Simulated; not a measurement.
**In: a listed cell, distorted in several ways**

A set of self-consistent runs on In under random distortions, further strains and shifts, swapped elements, distortions that keep the symmetry, other functionals, to map its energy surface near the listed cell.

Computed with an electronic-structure code (DFT PBE, scalar-relativistic, plane waves, PAW, unless a step's input says otherwise).

1 further run of the same task is left out (set aside as unsound or not needed).

## Step 1: The structure to begin with

It takes space group I4/mmm (No. 139, tetragonal). Conventional cell: a = 3.252 Å, b = 3.252 Å, c = 4.948 Å, α = 90.00°, β = 90.00°, γ = 90.00°. In (site symmetry 4/mmm) has 12 In at 3.25 to 3.38 Å as nearest neighbours.

Coordinates:

```cif
data_structure
_symmetry_space_group_name_H-M 'I4/mmm'
_symmetry_Int_Tables_number 139
_cell_length_a 3.2523
_cell_length_b 3.2523
_cell_length_c 4.9479
_cell_angle_alpha 90.000
_cell_angle_beta 90.000
_cell_angle_gamma 90.000
_cell_volume 52.34
loop_
_atom_site_label
_atom_site_type_symbol
_atom_site_symmetry_multiplicity
_atom_site_Wyckoff_symbol
_atom_site_fract_x
_atom_site_fract_y
_atom_site_fract_z
_atom_site_occupancy
In1 In 2 a 0.00000 0.00000 0.00000 1
```

The structure comes from the Crystallography Open Database.

## Step 2: A change within the space group

The change: strain xx, yy, zz, yz, xz, xy = -1.2, -1.2, -2.7, +0.0, +0.0, +0.0 %.

Contents of input.yaml:

```yaml
crystal:
  lattice:
    - [-1.6061646165, 1.6061646165, 2.4064359045]
    - [1.6061646165, -1.6061646165, 2.4064359045]
    - [1.6061646165, 1.6061646165, -2.4064359045]
  atoms:
    - { symbol: In, position: [0.0, 0.0, 0.0] }
basis:
  ecutwfc: 420
kpoints:
  mp_grid: { grid: [18, 18, 18] }
hamiltonian:
  xc: pbe
scf:
  occupations: { method: gaussian, width: 0.1 }
output:
  forces: true
  stress: true
  eigenvalues: true
```

What it wrote, cut to the lines that bear on the results:

```text
Warning: RAYON_NUM_THREADS=1 ignored (pool sized by the plan → 1); use --threads N
[...]
Pseudopotentials: kind: paw
Pseudopotential: In, paw, valence charge 13, recommended cutoff 420 eV (normal), In.paw
Functional definition: PBE
[...]
Crystal: 1 atoms, lattice volume = 24.832 Å³
Basis set: ecut = 420 eV, 493 PW (Γ), exchange–correlation on 48×48×48 points (8 copies of the dense FFT grid, shifted against one another)
Bands: 11, of which v1, the nominal top of the filled ones, is band 7 counted from 1 (6 counted from 0)
Symmetry: 16 space group operations
Space group: I4/mmm (ITA 139), of the structure as read, at distance tolerance 2.9e-5 Å
k-points: 480 of 5832
[...]
SCF iter   1: F=—  HF=-5597.810971 eV  |F-HF|=—  |Δ(HF+E_count)|=         —  Δρ=8.72e-4  dr2=1.56e-4  ethr=1.77e-3  ⟨swp⟩=4.9  Hψ=31189  notcnv=0
[...]
SCF iter   7: F=-5597.810581 eV  HF=-5597.810581 eV  |F-HF|=5.22e-8  |Δ(HF+E_count)|=   3.96e-7  Δρ=1.68e-5  dr2=4.18e-8  ethr=7.69e-10  ⟨swp⟩=4.8  Hψ=21589  notcnv=0
[...]
SCF converged after 7 iterations
Free energy (F): -5597.810581 eV
[...]
E sigma→0 (E₀):  -5597.809289 eV
Entropy (-TS):   -0.002583 eV (-2.583 meV/atom)
Fermi energy:    11.039763 eV
[...]
--- Forces (eV/Å), atoms counted from 1 ---
  atom   1  In    -0.00000000     0.00000000     0.00000000
[...]
--- Stress (GPa, compression-positive) ---
        4.639825      -0.000000       0.000000
       -0.000000       4.639825      -0.000000
        0.000000      -0.000000       4.724015
  P = ⅓ Tr σ = 4.6679 GPa (46.679 kbar)
--- Band table (eV; the first three rows and the last of 480) ---
  k-point 0: bands = ["-3.7472", "-3.6548", "-3.6548", "-3.5370", "-3.4436", "1.0978", "22.0309", "22.0309", "22.1878", "22.6595", "25.4118"]
[...]
```

It took 5 s on 1 thread of an x86-64 CPU, shared host; peak memory 0.44 GiB.

## Step 3: A change within the space group

What differs from the listed cell: strain xx, yy, zz, yz, xz, xy = +4.5, +4.5, -4.5, +0.0, +0.0, +0.0 %.

Contents of input.yaml:

```yaml
crystal:
  lattice:
    - [-1.699489365, 1.699489365, 2.362869645]
    - [1.699489365, -1.699489365, 2.362869645]
    - [1.699489365, 1.699489365, -2.362869645]
  atoms:
    - { symbol: In, position: [0.0, 0.0, 0.0] }
basis:
  ecutwfc: 420
kpoints:
  mp_grid: { grid: [18, 18, 18] }
hamiltonian:
  xc: pbe
scf:
  occupations: { method: gaussian, width: 0.1 }
output:
  forces: true
  stress: true
  eigenvalues: true
```

What it wrote, cut to the lines that bear on the results:

```text
Warning: RAYON_NUM_THREADS=1 ignored (pool sized by the plan → 1); use --threads N
[...]
[... 3 set-up lines as earlier in the session ...]
[...]
Crystal: 1 atoms, lattice volume = 27.298 Å³
Basis set: ecut = 420 eV, 535 PW (Γ), exchange–correlation on 48×48×48 points (8 copies of the dense FFT grid, shifted against one another)
Bands: 11, of which v1, the nominal top of the filled ones, is band 7 counted from 1 (6 counted from 0)
[... 1 set-up line as earlier in the session ...]
Space group: I4/mmm (ITA 139), of the structure as read, at distance tolerance 3.0e-5 Å
k-points: 480 of 5832
[...]
SCF iter   1: F=—  HF=-5597.848102 eV  |F-HF|=—  |Δ(HF+E_count)|=         —  Δρ=1.09e-3  dr2=1.99e-4  ethr=1.77e-3  ⟨swp⟩=5.0  Hψ=30996  notcnv=0
[...]
SCF iter   7: F=-5597.847685 eV  HF=-5597.847685 eV  |F-HF|=2.07e-8  |Δ(HF+E_count)|=   2.07e-7  Δρ=1.03e-5  dr2=1.64e-8  ethr=7.69e-10  ⟨swp⟩=4.3  Hψ=21172  notcnv=0
the search or the solves at the SCF's close seem to have found levels that the self-consistency loop had missed (the run counts 1). By its estimate they hold under 1e-12 electrons; where the run keeps them, the occupations were computed again with them
[...]
SCF converged after 7 iterations
Free energy (F): -5597.847685 eV
[...]
E sigma→0 (E₀):  -5597.846656 eV
Entropy (-TS):   -0.002057 eV (-2.057 meV/atom)
Fermi energy:    9.676208 eV
[...]
--- Forces (eV/Å), atoms counted from 1 ---
  atom   1  In    -0.00000000     0.00000000    -0.00000000
[...]
--- Stress (GPa, compression-positive) ---
        0.164846       0.000000       0.000000
        0.000000       0.164846       0.000000
        0.000000      -0.000000       0.401289
  P = ⅓ Tr σ = 0.2437 GPa (2.437 kbar)
--- Band table (eV; the first three rows and the last of 480) ---
  k-point 0: bands = ["-4.9271", "-4.9271", "-4.9077", "-4.7792", "-4.7579", "0.4180", "19.8399", "19.8823", "19.8823", "21.0951", "23.2923"]
[...]
```

Wall time 7.3 s (1 thread of an x86-64 CPU, shared host); peak memory 0.49 GiB.

## Step 4: A random distortion, cell strained

What differs from the listed cell: strain xx, yy, zz, yz, xz, xy = -4.4, -1.2, -1.7, +0.5, -0.3, -1.0 %.

Contents of input.yaml:

```yaml
crystal:
  lattice:
    - [-1.5777319425, 1.6347110865, 2.4458513235]
    - [1.5625913685, -1.6104663765, 2.4199630155]
    - [1.5454691265, 1.5782035605, -2.4299150535]
  atoms:
    - { symbol: In, position: [0.0, 0.0, 0.0] }
basis:
  ecutwfc: 420
kpoints:
  mp_grid: { grid: [14, 14, 16] }
hamiltonian:
  xc: pbe
scf:
  occupations: { method: gaussian, width: 0.1 }
output:
  forces: true
  stress: true
  eigenvalues: true
  populations: true
```

What it wrote, cut to the lines that bear on the results:

```text
Warning: RAYON_NUM_THREADS=1 ignored (pool sized by the plan → 1); use --threads N
[...]
[... 3 set-up lines as earlier in the session ...]
[...]
Crystal: 1 atoms, lattice volume = 24.291 Å³
Basis set: ecut = 420 eV, 483 PW (Γ), exchange–correlation on 48×48×48 points (8 copies of the dense FFT grid, shifted against one another)
Bands: 11, of which v1, the nominal top of the filled ones, is band 7 counted from 1 (6 counted from 0)
Symmetry: 2 space group operations
Space group: P-1 (ITA 2), of the structure as read, at distance tolerance 2.9e-5 Å
k-points: 1572 of 3136
[...]
SCF iter   1: F=—  HF=-5597.791866 eV  |F-HF|=—  |Δ(HF+E_count)|=         —  Δρ=7.80e-4  dr2=1.26e-4  ethr=1.77e-3  ⟨swp⟩=5.0  Hψ=102058  notcnv=0
[...]
SCF iter   7: F=-5597.791497 eV  HF=-5597.791497 eV  |F-HF|=1.75e-8  |Δ(HF+E_count)|=   1.53e-7  Δρ=1.02e-5  dr2=1.45e-8  ethr=7.69e-10  ⟨swp⟩=5.1  Hψ=59671  notcnv=0
[...]
SCF converged after 7 iterations
Free energy (F): -5597.791497 eV
[...]
E sigma→0 (E₀):  -5597.790482 eV
Entropy (-TS):   -0.002029 eV (-2.029 meV/atom)
Fermi energy:    11.373265 eV
[...]
--- Forces (eV/Å), atoms counted from 1 ---
  atom   1  In     0.00000000     0.00000000     0.00000000
[...]
--- Stress (GPa, compression-positive) ---
        7.005714       0.132385       0.049501
        0.132385       5.417164       0.068889
        0.049501       0.068889       5.773717
  P = ⅓ Tr σ = 6.0655 GPa (60.655 kbar)
--- Band table (eV; the first three rows and the last of 1572) ---
  k-point 0: bands = ["-3.4961", "-3.3656", "-3.3100", "-3.2528", "-3.1088", "1.2641", "21.9689", "22.5230", "23.0705", "23.4681", "25.5192"]
[...]
--- Löwdin populations: 1 site ---
  site symbol       q [e]
     0     In     12.9796
  spilling = 0.001567 (of n_electrons = 13.000000)
```

Run time: 21 s. Hardware: 1 thread of an x86-64 CPU, shared host; peak memory 0.71 GiB.

Site by site:

```csv
atom,Löwdin electrons
In1,12.98
```

## Step 5: One element swapped, cell strained: In → Tl, first probe

Against the listed cell: Tl takes all sites of In, and lengths are scaled by 1.013 as a first guess of the size; strain xx, yy, zz, yz, xz, xy = -3.1, -3.1, +2.9, +0.0, +0.0, +0.0 %.

Contents of input.yaml:

```yaml
crystal:
  lattice:
    - [-1.5959769929, 1.5959769929, 2.5783647671]
    - [1.5959769929, -1.5959769929, 2.5783647671]
    - [1.5959769929, 1.5959769929, -2.5783647671]
  atoms:
    - { symbol: Tl, position: [0.0, 0.0, 0.0] }
basis:
  ecutwfc: 420
kpoints:
  mp_grid: { grid: [8, 8, 8] }
hamiltonian:
  xc: pbe
scf:
  occupations: { method: gaussian, width: 0.1 }
output:
  forces: true
  stress: true
  eigenvalues: true
```

What it wrote, cut to the lines that bear on the results:

```text
[...]
SCF converged after 6 iterations
Free energy (F): -11444.047819 eV
[...]
E sigma→0 (E₀):  -11444.047026 eV
Entropy (-TS):   -0.001585 eV (-1.585 meV/atom)
Fermi energy:    11.656010 eV
[...]
--- Forces (eV/Å), atoms counted from 1 ---
  atom   1  Tl    -0.00000000    -0.00000000    -0.00000000
[...]
--- Stress (GPa, compression-positive) ---
        7.936424      -0.000000      -0.000000
       -0.000000       7.936424       0.000000
       -0.000000       0.000000       6.091661
  P = ⅓ Tr σ = 7.3215 GPa (73.215 kbar)
--- Band table (eV; the first three rows and the last of 59) ---
  k-point 0: bands = ["-0.3212", "0.0627", "0.0627", "0.0746", "0.4340", "1.0377", "22.6863", "22.6863", "22.9197", "23.0234", "25.0989"]
[...]
```

Run time: 0.74 s. Hardware: 1 thread of an x86-64 CPU, shared host; peak memory 0.33 GiB.

## Step 6: One element swapped, cell strained: In → Tl

Edit input.yaml of step 5 so:

```diff
@@ -10,3 +10,3 @@
 kpoints:
-  mp_grid: { grid: [8, 8, 8] }
+  mp_grid: { grid: [18, 18, 18] }
 hamiltonian:
@@ -19 +19,2 @@
   eigenvalues: true
+  populations: true
```

What it wrote, cut to the lines that bear on the results:

```text
Warning: RAYON_NUM_THREADS=1 ignored (pool sized by the plan → 1); use --threads N
[...]
[... 1 set-up line as earlier in the session ...]
Pseudopotential: Tl, paw, valence charge 13, recommended cutoff 420 eV (normal), Tl.paw
[... 1 set-up line as earlier in the session ...]
[...]
Crystal: 1 atoms, lattice volume = 26.270 Å³
Basis set: ecut = 420 eV, 533 PW (Γ), exchange–correlation on 48×48×48 points (8 copies of the dense FFT grid, shifted against one another)
Bands: 11, of which v1, the nominal top of the filled ones, is band 7 counted from 1 (6 counted from 0)
[... 2 set-up lines as earlier in the session ...]
k-points: 480 of 5832
[...]
SCF iter   1: F=—  HF=-11444.035247 eV  |F-HF|=—  |Δ(HF+E_count)|=         —  Δρ=4.97e-4  dr2=5.40e-5  ethr=1.77e-3  ⟨swp⟩=5.3  Hψ=33703  notcnv=0
[...]
SCF iter   6: F=-11444.034796 eV  HF=-11444.034796 eV  |F-HF|=1.38e-9  |Δ(HF+E_count)|=   1.42e-7  Δρ=2.63e-6  dr2=2.42e-9  ethr=7.69e-10  ⟨swp⟩=4.1  Hψ=22064  notcnv=0
[...]
SCF converged after 6 iterations
Free energy (F): -11444.034796 eV
[...]
E sigma→0 (E₀):  -11444.033474 eV
Entropy (-TS):   -0.002643 eV (-2.643 meV/atom)
Fermi energy:    11.646085 eV
[...]
--- Forces (eV/Å), atoms counted from 1 ---
  atom   1  Tl     0.00000000    -0.00000000    -0.00000000
[...]
--- Stress (GPa, compression-positive) ---
        7.960321      -0.000000      -0.000000
       -0.000000       7.960321       0.000000
       -0.000000       0.000000       6.441861
  P = ⅓ Tr σ = 7.4542 GPa (74.542 kbar)
--- Band table (eV; the first three rows and the last of 480) ---
  k-point 0: bands = ["-0.3245", "0.0651", "0.0651", "0.0778", "0.4317", "1.0378", "22.6837", "22.6837", "22.9208", "23.0275", "25.0980"]
[...]
--- Löwdin populations: 1 site ---
  site symbol       q [e]
     0     Tl     12.9791
  spilling = 0.001607 (of n_electrons = 13.000000)
```

Run time: 6.3 s. Hardware: 1 thread of an x86-64 CPU, shared host; peak memory 0.46 GiB.

Per atom:

```
atom  Löwdin electrons
 Tl1             12.98
```

[end of part 1 of 2]
